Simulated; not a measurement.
# HfPd2: one candidate structure

Aim: relax HfPd2 from this start, structure listed in a database for this formula (I4/mmm, No. 139), and see where it ends.

Computed with an electronic-structure code (DFT PBE, scalar-relativistic, plane waves, PAW, unless a step's input says otherwise).

## 1. Starting point

The structure is tetragonal, space group I4/mmm (No. 139). The conventional cell has a = 3.399 Å, b = 3.399 Å, c = 8.714 Å, α = 90.00°, β = 90.00°, γ = 90.00°. Hf (site symmetry 4/mmm) is surrounded by 10 Pd at 2.78 to 2.95 Å. Pd (site symmetry 4mm) has 5 Hf at 2.78 to 2.95 Å and 5 Pd at 2.81 to 2.86 Å as nearest neighbours.

Structure file:

```
CELL_PARAMETERS angstrom
-1.69963 1.69963 4.35709
1.69963 -1.69963 4.35709
1.69963 1.69963 -4.35709
ATOMIC_POSITIONS crystal
Hf 0.00000 0.00000 0.00000
Pd 0.33903 0.33903 0.00000
Pd 0.66097 0.66097 0.00000
```

## 2. A first look at the start

File input.yaml:

```yaml
crystal:
  lattice:
    - [-1.69962767, 1.69962767, 4.35708719]
    - [1.69962767, -1.69962767, 4.35708719]
    - [1.69962767, 1.69962767, -4.35708719]
  atoms:
    - { symbol: Hf, position: [0.0, 0.0, 0.0] }
    - { symbol: Pd, position: [0.33902774, 0.33902774, 0.0] }
    - { symbol: Pd, position: [0.66097226, 0.66097226, 0.0] }
basis:
  ecutwfc: 420
kpoints:
  mp_grid: { grid: [8, 8, 8] }
hamiltonian:
  xc: pbe
scf:
  occupations: { method: gaussian, width: 0.1 }
  lower_state_search: "off"
output:
  forces: true
  stress: true
  eigenvalues: true
```

The run is started by

```
dft run input.yaml --threads 1 --pin off --max-ram 2560MiB --backend cpu --events-out ev --progress --plain --runs-dir out
```

Standard output, cut to the lines that bear on the results:

```text
[...]
SCF converged after 7 iterations
Free energy (F): -29669.434095 eV
[...]
E sigma→0 (E₀):  -29669.428868 eV
Entropy (-TS):   -0.010455 eV (-3.485 meV/atom)
Fermi energy:    20.720998 eV
[...]
--- Forces (eV/Å), atoms counted from 1 ---
  atom   1  Hf     0.00000000     0.00000000     0.00000000
  atom   2  Pd    -0.00000000     0.00000000    -0.09169525
  atom   3  Pd    -0.00000000     0.00000000     0.09169525
[...]
--- Stress (GPa, compression-positive) ---
        4.280471      -0.000000       0.000000
       -0.000000       4.280471       0.000000
        0.000000       0.000000       4.698099
  P = ⅓ Tr σ = 4.4197 GPa (44.197 kbar)
--- Band table (eV; the first three rows and the last of 59) ---
[...]
```

Wall time 5.5 s (1 thread of Arm Neoverse V1, shared host); peak memory 0.38 GiB.

From the probe: pressure 4.4 GPa, largest force 0.09 eV/Å, gap on this mesh none (metal). With stress or forces this large, a rough relaxation on a coarse mesh goes ahead of the careful one.

## 3. Rough relaxation on the coarse mesh

Edit input.yaml of step 2 so:

```diff
@@ -22 +22,6 @@
   eigenvalues: true
+relax:
+  adjacent_minimum: "off"
+  f_tol: 0.04
+  max_steps: 70
+  cell: { stress_tol: 0.4 }
```

The run is started by

```
dft run input.yaml --threads 1 --pin off --max-ram 2560MiB --backend cpu --events-out ev --progress --plain --runs-dir out
```

Standard output:

```text
Warning: RAYON_NUM_THREADS=1 ignored (pool sized by the plan → 1); use --threads N
basis.fft_grid_basis auto: the FFT boxes are laid along the combinations [[1, 0, 1], [0, 1, 1], [0, 0, 1]] of the cell's own vectors, 3.399, 3.399 and 4.976 Å long. The dense box has 24×24×36 points. Along the cell's own vectors, as sized, it would have 36×36×36, 2.25 times as many. Of the 16 symmetry operations that the crystal satisfies within crystal.symmetry.tolerance (time reversal apart; of a slab, those that keep its plane) the dense box along the cell's own vectors carries 16, and the one as laid loses 12 of those. basis.fft_grid_basis: typed keeps the cell's own vectors: state it where this run's energies or levels are differenced outside the engine with another run's, or held beside a run that keeps those vectors.
Engine: dft, aarch64-unknown-linux-gnu
Pseudopotentials: kind: paw
Pseudopotential: Hf, paw, valence charge 26, recommended cutoff 420 eV (normal), Hf.paw
Pseudopotential: Pd, paw, valence charge 18, recommended cutoff 420 eV (normal), Pd.paw
Functional definition: PBE
  parameter kappa = 0.804
  parameter beta = 0.06672455060314922
  exchange = pbe_x(kappa = kappa, mu = beta*pi^2/3)
  correlation = pbe_c(beta = beta)
Crystal: 3 atoms, lattice volume = 50.346 Å³
Basis set: ecut = 420 eV, 991 PW (Γ), FFT grids on a1+a3, a2+a3, a3, exchange–correlation on 48×48×72 points (8 copies of the dense FFT grid, shifted against one another)
Bands: 38, of which v1, the nominal top of the filled ones, is band 31 counted from 1 (30 counted from 0)
Symmetry: 16 space group operations
Space group: I4/mmm (ITA 139), of the structure as read, at distance tolerance 3.7e-5 Å
k-points: 59 of 512
Non-local potential: Hf, projectors of the file, l = 0: 3, l = 1: 2, l = 2: 2, l = 3: 3
Non-local potential: Pd, projectors of the file, l = 0: 2, l = 1: 2, l = 2: 2, l = 3: 1
PAW form: soft (Blöchl's): semilocal exchange-correlation on the pseudo side does not see the compensation charge
PAW one-centre angular grid: Hf, 590 points (default); XC on 64 Gauss nodes
PAW one-centre angular grid: Pd, 590 points (default); XC on 64 Gauss nodes
Initial density: superposition of atomic densities (neutral atoms: chi_scale 0, normalization atom), corrected by the library's trained network
Initial wavefunctions: pseudopotential atomic-orbital guess
Functional: x = pbe(κ = 0.804, μ = 0.2195149727645171), c = pbe(β = 0.06672455060314922)
SCF iter   1: F=—  HF=-29669.434110 eV  |F-HF|=—  |Δ(HF+E_count)|=         —  Δρ=4.32e-3  dr2=6.45e-3  ethr=1.77e-3  ⟨swp⟩=5.7  Hψ=8198  notcnv=0
preconditioner: auto → Kerker (q_TF=auto, 2.825 Å⁻¹)  [metal: Δε(μ)=0.031 eV  Ē_g=13.978 eV  σ=0.100 eV  W_gap=0.17  n_scr=14 (ndim 8)  ℏωp=34.7 eV  f_vac=0.000  D(μ)=2.08/eV (n_scr^D=14)]
SCF iter   2: F=—  HF=-29669.434221 eV  |F-HF|=—  |Δ(HF+E_count)|=   1.11e-4  Δρ=2.45e-3  dr2=2.03e-3  ethr=1.04e-5  ⟨swp⟩=1.4  Hψ=2791  notcnv=0
SCF iter   3: F=—  HF=-29669.434123 eV  |F-HF|=—  |Δ(HF+E_count)|=   9.78e-5  Δρ=4.46e-4  dr2=1.25e-4  ethr=3.28e-6  ⟨swp⟩=2.3  Hψ=3117  notcnv=0
SCF iter   4: F=—  HF=-29669.434107 eV  |F-HF|=—  |Δ(HF+E_count)|=   1.66e-5  Δρ=1.23e-4  dr2=8.59e-6  ethr=2.01e-7  ⟨swp⟩=2.5  Hψ=3494  notcnv=0
SCF iter   5: F=—  HF=-29669.434098 eV  |F-HF|=—  |Δ(HF+E_count)|=   8.57e-6  Δρ=5.87e-5  dr2=2.10e-6  ethr=1.39e-8  ⟨swp⟩=2.0  Hψ=3769  notcnv=0
SCF iter   6: F=—  HF=-29669.434095 eV  |F-HF|=—  |Δ(HF+E_count)|=   2.69e-6  Δρ=2.32e-5  dr2=1.94e-7  ethr=3.39e-9  ⟨swp⟩=2.0  Hψ=3799  notcnv=0
SCF iter   7: F=-29669.434095 eV  HF=-29669.434095 eV  |F-HF|=8.39e-9  |Δ(HF+E_count)|=   1.61e-8  Δρ=5.15e-6  dr2=1.60e-8  ethr=1.61e-10  ⟨swp⟩=7.0  Hψ=8458  notcnv=0
SCF 1 converged in 7 iterations: F = -29669.434095 eV  dr2 = 1.60e-8
relax step   1: F+E_penalty+E_count = -29669.43409533 eV  Δ(F+E_penalty+E_count) = +0.000e0 eV  max|allowed force component| = 9.170e-2 eV/Å  Δτ_max = 0.0000 Å  P = +4.420 GPa  Ω = 50.346 Å³  (7 SCF iters, dr2 threshold 1.00e-7 eV, accepted)
Crystal: 3 atoms, lattice volume = 54.025 Å³
Basis set: ecut = 420 eV, 1047 PW (Γ), FFT grids on a1+a3, a2+a3, a3, exchange–correlation on 48×48×72 points (8 copies of the dense FFT grid, shifted against one another)
Initial density: handed on by an earlier stage of this run
Initial wavefunctions: those handed on with the density
iter 1 solved again at ethr=1.18e-3 eV; its pass at ethr=3.10e-3 eV (dr2=7.29e-1 eV) is discarded
SCF iter   1: F=—  HF=-29669.527627 eV  |F-HF|=—  |Δ(HF+E_count)|=         —  Δρ=2.45e-2  dr2=7.29e-1  ethr=1.18e-3  ⟨swp⟩=1.0  Hψ=11422  notcnv=0
preconditioner: auto → Kerker (q_TF=auto, 2.792 Å⁻¹)  [metal: Δε(μ)=0.023 eV  Ē_g=13.632 eV  σ=0.100 eV  W_gap=0.13  n_scr=22 (ndim 8)  ℏωp=33.5 eV  f_vac=0.000  D(μ)=2.65/eV (n_scr^D=32)]
SCF iter   2: F=—  HF=-29669.444162 eV  |F-HF|=—  |Δ(HF+E_count)|=   8.35e-2  Δρ=1.24e-2  dr2=2.27e-1  ethr=1.18e-3  ⟨swp⟩=2.0  Hψ=2593  notcnv=0
SCF iter   3: F=—  HF=-29669.406489 eV  |F-HF|=—  |Δ(HF+E_count)|=   3.77e-2  Δρ=3.18e-3  dr2=1.49e-2  ethr=3.65e-4  ⟨swp⟩=2.1  Hψ=3644  notcnv=0  defer=3
SCF iter   4: F=—  HF=-29669.401964 eV  |F-HF|=—  |Δ(HF+E_count)|=   4.53e-3  Δρ=1.69e-3  dr2=1.70e-3  ethr=2.41e-5  ⟨swp⟩=2.0  Hψ=3858  notcnv=0  defer=3
SCF iter   5: F=—  HF=-29669.401053 eV  |F-HF|=—  |Δ(HF+E_count)|=   9.11e-4  Δρ=6.48e-4  dr2=1.70e-4  ethr=2.74e-6  ⟨swp⟩=2.1  Hψ=3235  notcnv=0  defer=3
SCF iter   6: F=—  HF=-29669.401049 eV  |F-HF|=—  |Δ(HF+E_count)|=   4.23e-6  Δρ=1.03e-4  dr2=5.62e-6  ethr=2.74e-7  ⟨swp⟩=2.0  Hψ=3775  notcnv=0  defer=3
SCF iter   7: F=—  HF=-29669.401048 eV  |F-HF|=—  |Δ(HF+E_count)|=   1.02e-6  Δρ=3.07e-5  dr2=7.14e-7  ethr=9.07e-9  ⟨swp⟩=2.0  Hψ=3581  notcnv=0  defer=3
SCF iter   8: F=-29669.401047 eV  HF=-29669.401047 eV  |F-HF|=2.39e-8  |Δ(HF+E_count)|=   4.66e-7  Δρ=1.09e-5  dr2=6.05e-8  ethr=4.84e-10  ⟨swp⟩=8.4  Hψ=10026  notcnv=0
SCF 2 converged in 8 iterations: F = -29669.401047 eV  dr2 = 6.05e-8
relax step   2: F+E_penalty+E_count = -29669.40104706 eV  Δ(F+E_penalty+E_count) = +3.305e-2 eV  max|allowed force component| = 1.117e-1 eV/Å  Δτ_max = 0.0010 Å  P = -6.450 GPa  Ω = 54.025 Å³  energy of the carried Pulay correction = -1.447e-3 eV  (8 SCF iters, dr2 threshold 3.00e-7 eV, rejected (line search))
Crystal: 3 atoms, lattice volume = 51.774 Å³
Basis set: ecut = 420 eV, 1039 PW (Γ), FFT grids on a1+a3, a2+a3, a3, exchange–correlation on 48×48×72 points (8 copies of the dense FFT grid, shifted against one another)
iter 1 solved again at ethr=4.32e-4 eV; its pass at ethr=3.10e-3 eV (dr2=2.68e-1 eV) is discarded
SCF iter   1: F=—  HF=-29669.494566 eV  |F-HF|=—  |Δ(HF+E_count)|=         —  Δρ=1.53e-2  dr2=2.68e-1  ethr=4.32e-4  ⟨swp⟩=1.0  Hψ=9545  notcnv=0
preconditioner: auto → Kerker (q_TF=auto, 2.811 Å⁻¹)  [metal: Δε(μ)=0.022 eV  Ē_g=13.847 eV  σ=0.100 eV  W_gap=0.13  n_scr=14 (ndim 8)  ℏωp=34.2 eV  f_vac=0.000  D(μ)=2.11/eV (n_scr^D=14)]
SCF iter   2: F=—  HF=-29669.466444 eV  |F-HF|=—  |Δ(HF+E_count)|=   2.81e-2  Δρ=7.85e-3  dr2=8.39e-2  ethr=4.32e-4  ⟨swp⟩=1.0  Hψ=2242  notcnv=0
SCF iter   3: F=—  HF=-29669.452955 eV  |F-HF|=—  |Δ(HF+E_count)|=   1.35e-2  Δρ=2.05e-3  dr2=6.23e-3  ethr=1.35e-4  ⟨swp⟩=1.2  Hψ=2262  notcnv=0
SCF iter   4: F=—  HF=-29669.451777 eV  |F-HF|=—  |Δ(HF+E_count)|=   1.18e-3  Δρ=1.11e-3  dr2=6.38e-4  ethr=1.00e-5  ⟨swp⟩=2.0  Hψ=3808  notcnv=0
SCF iter   5: F=—  HF=-29669.451227 eV  |F-HF|=—  |Δ(HF+E_count)|=   5.50e-4  Δρ=4.51e-4  dr2=6.23e-5  ethr=1.03e-6  ⟨swp⟩=2.0  Hψ=3164  notcnv=0
SCF iter   6: F=—  HF=-29669.451229 eV  |F-HF|=—  |Δ(HF+E_count)|=   1.98e-6  Δρ=7.28e-5  dr2=3.10e-6  ethr=1.01e-7  ⟨swp⟩=2.4  Hψ=3697  notcnv=0
SCF iter   7: F=—  HF=-29669.451224 eV  |F-HF|=—  |Δ(HF+E_count)|=   4.26e-6  Δρ=1.83e-5  dr2=1.32e-7  ethr=5.00e-9  ⟨swp⟩=2.1  Hψ=3535  notcnv=0
SCF iter   8: F=—  HF=-29669.451224 eV  |F-HF|=—  |Δ(HF+E_count)|=   3.69e-7  Δρ=5.89e-6  dr2=2.09e-8  ethr=2.13e-10  ⟨swp⟩=2.0  Hψ=3847  notcnv=0
SCF iter   9: F=-29669.451224 eV  HF=-29669.451224 eV  |F-HF|=4.73e-10  |Δ(HF+E_count)|=   2.76e-8  Δρ=1.78e-6  dr2=1.44e-9  ethr=3.10e-12  ⟨swp⟩=3.5  Hψ=10094  notcnv=0
the search or the solves at the SCF's close seem to have found levels that the self-consistency loop had missed (the run counts 1). By its estimate they hold under 1e-12 electrons; where the run keeps them, the occupations were computed again with them
SCF 3 converged in 9 iterations: F = -29669.451224 eV  dr2 = 1.44e-9
relax step   3: F+E_penalty+E_count = -29669.45122386 eV  Δ(F+E_penalty+E_count) = -1.713e-2 eV  max|allowed force component| = 3.989e-3 eV/Å  Δτ_max = 0.0001 Å  P = -0.338 GPa  Ω = 51.774 Å³  energy of the carried Pulay correction = -5.740e-4 eV  (9 SCF iters, accepted)
Initial wavefunctions: pseudopotential atomic-orbital guess (no wavefunctions were taken with the density)
iter 1 solved again at ethr=1.54e-8 eV; its pass at ethr=3.10e-3 eV (dr2=9.53e-6 eV) is discarded
SCF iter   1: F=—  HF=-29669.451690 eV  |F-HF|=—  |Δ(HF+E_count)|=         —  Δρ=2.03e-4  dr2=6.30e-7  ethr=1.54e-8  ⟨swp⟩=3.5  Hψ=14213  notcnv=0
preconditioner: auto → Kerker (q_TF=auto, 2.811 Å⁻¹)  [metal: Δε(μ)=0.008 eV  Ē_g=13.836 eV  σ=0.100 eV  W_gap=0.04  n_scr=14 (ndim 8)  ℏωp=34.2 eV  f_vac=0.000  D(μ)=2.15/eV (n_scr^D=14)]
SCF iter   2: F=—  HF=-29669.451719 eV  |F-HF|=—  |Δ(HF+E_count)|=   2.85e-5  Δρ=1.04e-4  dr2=2.24e-7  ethr=1.02e-9  ⟨swp⟩=2.7  Hψ=4388  notcnv=0
SCF iter   3: F=—  HF=-29669.451731 eV  |F-HF|=—  |Δ(HF+E_count)|=   1.24e-5  Δρ=5.10e-5  dr2=4.99e-8  ethr=3.62e-10  ⟨swp⟩=2.0  Hψ=2925  notcnv=0
iter 4 did not close the SCF: its close was put off for the readings that it lacked (scf_convergence_deferred on its scf_iter line)
SCF iter   4: F=-29669.451735 eV  HF=-29669.451735 eV  |F-HF|=1.89e-10  |Δ(HF+E_count)|=   3.91e-6  Δρ=1.65e-6  dr2=6.81e-10  ethr=8.05e-11  ⟨swp⟩=2.0  Hψ=3304  notcnv=0
iter 5 did not close the SCF: its close was put off for the readings that it lacked (scf_convergence_deferred on its scf_iter line)
SCF iter   5: F=-29669.451735 eV  HF=-29669.451735 eV  |F-HF|=1.60e-10  |Δ(HF+E_count)|=  4.11e-10  Δρ=5.34e-7  dr2=6.30e-11  ethr=1.10e-12  ⟨swp⟩=2.0  Hψ=3938  notcnv=0
SCF iter   6: F=-29669.451735 eV  HF=-29669.451735 eV  |F-HF|=3.64e-12  |Δ(HF+E_count)|=  2.22e-10  Δρ=1.59e-7  dr2=6.72e-12  ethr=1.00e-12  ⟨swp⟩=2.1  Hψ=6717  notcnv=0
SCF 4 converged in 6 iterations: F = -29669.451735 eV  dr2 = 6.72e-12
relax step   4: F+E_penalty+E_count = -29669.45173526 eV  Δ(F+E_penalty+E_count) = -5.114e-4 eV  max|allowed force component| = 4.168e-3 eV/Å  Δτ_max = 0.0000 Å  P = -0.348 GPa  Ω = 51.774 Å³  stress off target by 3.64e-1 GPa  SCF on the basis re-selected at this cell (its energy is not comparable with the rows above)  (6 SCF iters)
basis re-selected at this cell: Δ(F+E_penalty+E_count) = -5.114e-4 eV, ΔP = -0.010 GPa vs the last step (what re-selecting the basis moved, of the pressure what is left beyond the Pulay correction that the steps carried, after the strain that the cell walked since its last selection, with what the two solves' SCF thresholds leave and, on support functions, any second-order correction that the steps lacked; it is no measure of the basis error at this ecutwfc). This SCF's stress stands 3.64e-1 GPa from its target on what of the cell is left free (relax.cell.stress_tol is 4.00e-1 GPa) and its largest allowed force component is 4.17e-3 eV/Å (relax.f_tol is 4.00e-2 eV/Å): within both
SCF converged after 6 iterations
Free energy (F): -29669.451735 eV
Harris-Foulkes:  -29669.451735 eV  (|F-HF|=3.64e-12)
Internal energy: -29669.440965 eV  (E = F + TS)
E sigma→0 (E₀):  -29669.446350 eV
Entropy (-TS):   -0.010770 eV (-3.590 meV/atom)
Fermi energy:    20.032678 eV
--- Per-component energies (eV) ---
  E_band       = -245.637932
  E_kinetic    = 1451.444329
  E_local      = -8616.274785  (includes V_loc(G=0)·N_el)
  E_nonlocal   = -812.432114
  E_hartree    = 3829.257730
  E_xc         = -638.630001
  E_vxc        = -690.983836  (∫ρ·V_xc dr)
  E_paw        = -14427.531679  (= ΣΔE_a)
  E_vpaw       = 764.092491  (= ΣTr[D̂ρ^β])
  E_aug_tail   = 0.000382  (compensation charges beyond the density's cutoff)
  E_ewald      = -10455.274827
  E_smearing   = -0.010770  (= −TS)
  E_closure    = 0.000000  (closes the sum)
  Σ components = -29669.451735   (vs F -29669.451735, Δ=0.00e0)
--- Forces (eV/Å), atoms counted from 1 ---
  atom   1  Hf    -0.00000000     0.00000000     0.00000000
  atom   2  Pd     0.00000000     0.00000000     0.00416804
  atom   3  Pd     0.00000000     0.00000000    -0.00416804
  max |Σ_I F_I| component: 2.78e-17 eV/Å
--- Stress (GPa, compression-positive) ---
       -0.363556       0.000000       0.000000
        0.000000      -0.363556       0.000000
        0.000000       0.000000      -0.316963
  P = ⅓ Tr σ = -0.3480 GPa (-3.480 kbar)
--- Band table (eV; the first three rows and the last of 59) ---
  k-point 0: bands = ["-64.3763", "-64.3515", "-42.1082", "-30.1454", "-30.1294", "-30.1294", "-30.0630", "-30.0630", "-30.0080", "-10.7650", "-10.6611", "-10.6611", "7.9220", "7.9414", "7.9419", "7.9419", "7.9518", "7.9562", "7.9562", "12.6603", "15.9672", "16.3125", "16.3966", "16.6345", "16.7176", "17.4352", "17.4352", "17.5869", "17.5869", "18.4637", "19.3798", "21.4959", "21.9730", "21.9730", "24.4030", "24.6808", "27.7710", "31.5577"]
  k-point 1: bands = ["-64.3747", "-64.3526", "-42.1063", "-30.1485", "-30.1333", "-30.1239", "-30.0700", "-30.0637", "-30.0070", "-10.7585", "-10.6901", "-10.6872", "7.9260", "7.9403", "7.9412", "7.9428", "7.9516", "7.9546", "7.9558", "13.1834", "16.0724", "16.3506", "16.4331", "16.4765", "16.8135", "17.2580", "17.2710", "17.4044", "17.7944", "18.3066", "19.7199", "21.6132", "21.7826", "22.0817", "24.1391", "25.5796", "27.9969", "29.9882"]
  k-point 2: bands = ["-64.3709", "-64.3554", "-42.1016", "-30.1543", "-30.1428", "-30.1066", "-30.0889", "-30.0654", "-30.0086", "-10.7546", "-10.7496", "-10.7455", "7.9352", "7.9353", "7.9377", "7.9469", "7.9507", "7.9546", "7.9568", "14.3682", "15.9490", "16.3610", "16.3910", "16.5161", "17.0472", "17.0999", "17.1764", "17.3612", "18.1346", "18.6300", "20.0735", "21.1183", "22.1784", "22.1797", "23.1128", "26.1636", "28.6546", "29.4005"]
  k-point 58: bands = ["-64.3701", "-64.3577", "-42.1086", "-30.1378", "-30.1378", "-30.0870", "-30.0650", "-30.0547", "-30.0547", "-10.7745", "-10.6597", "-10.6597", "7.9241", "7.9423", "7.9423", "7.9427", "7.9505", "7.9546", "7.9546", "14.6069", "15.0745", "15.1897", "15.2809", "16.8173", "16.8173", "17.1566", "17.6229", "17.8750", "18.0037", "18.0037", "19.1434", "21.1597", "23.5365", "23.5365", "23.6063", "24.5669", "26.7148", "26.7148"]
--- Relaxed structure (3 steps of the walk, 2 accepted, 1 SCFs on fresh bases) ---
  F+E_penalty+E_count = -29669.45173526 eV   max|allowed force component| = 4.168e-3 eV/Å   (the final SCF, on the basis selected at the relaxed cell)
  cell:  # Å, volume = 51.7740 Å³
    - [-1.714935811375161, 1.714935811375161, 4.401048805670296]
    - [1.714935811375161, -1.714935811375161, 4.401048805670296]
    - [1.714935811375161, 1.714935811375161, -4.401048805670296]
  atoms:
    - { symbol: Hf, position: [-5.184093013322199e-22, -5.184093013322231e-22, -2.0656346424719585e-36] }
    - { symbol: Pd, position: [0.33901991931492353, 0.33901991931492353, 1.0289067991601073e-36] }
    - { symbol: Pd, position: [0.6609800806850764, 0.6609800806850764, 2.3308272390821788e-36] }
```

Wall time 27 s (1 thread of Arm Neoverse V1, shared host); peak memory 0.39 GiB.

Step by step:

| step | energy from step 1 (eV/cell) | largest force component (eV/Å) | pressure (GPa) | volume (Å³) |
| --- | --- | --- | --- | --- |
| 1 | 0.0000 | 0.0917 | 4.42 | 50.35 |
| 2 | 0.0330 | 0.1117 | -6.45 | 54.02 |
| 3 | -0.0171 | 0.0040 | -0.34 | 51.77 |
| 4 | -0.0176 | 0.0042 | -0.35 | 51.77 |

Step 1 is the start. Step 4 repeats the geometry before it on a plane-wave basis chosen anew for that cell, so its energy need not be comparable with the rows above. Step 2 was tried and not accepted.

Lengths and angles in the start's conventional setting:

|  | before | after | change |
| --- | --- | --- | --- |
| a (Å) | 3.399 | 3.430 | +0.9 % |
| b (Å) | 3.399 | 3.430 | +0.9 % |
| c (Å) | 8.714 | 8.802 | +1.0 % |
| volume (Å³/atom) | 16.78 | 17.26 | +2.8 % |
| shortest distance (Å) | 2.783 | 2.809 | +0.9 % |
| space group (0.01 Å) | I4/mmm | I4/mmm | same |

The run keeps the 16 symmetry operations of the start, so it could not have lowered the symmetry.

(Continued in part 2 of 2.)
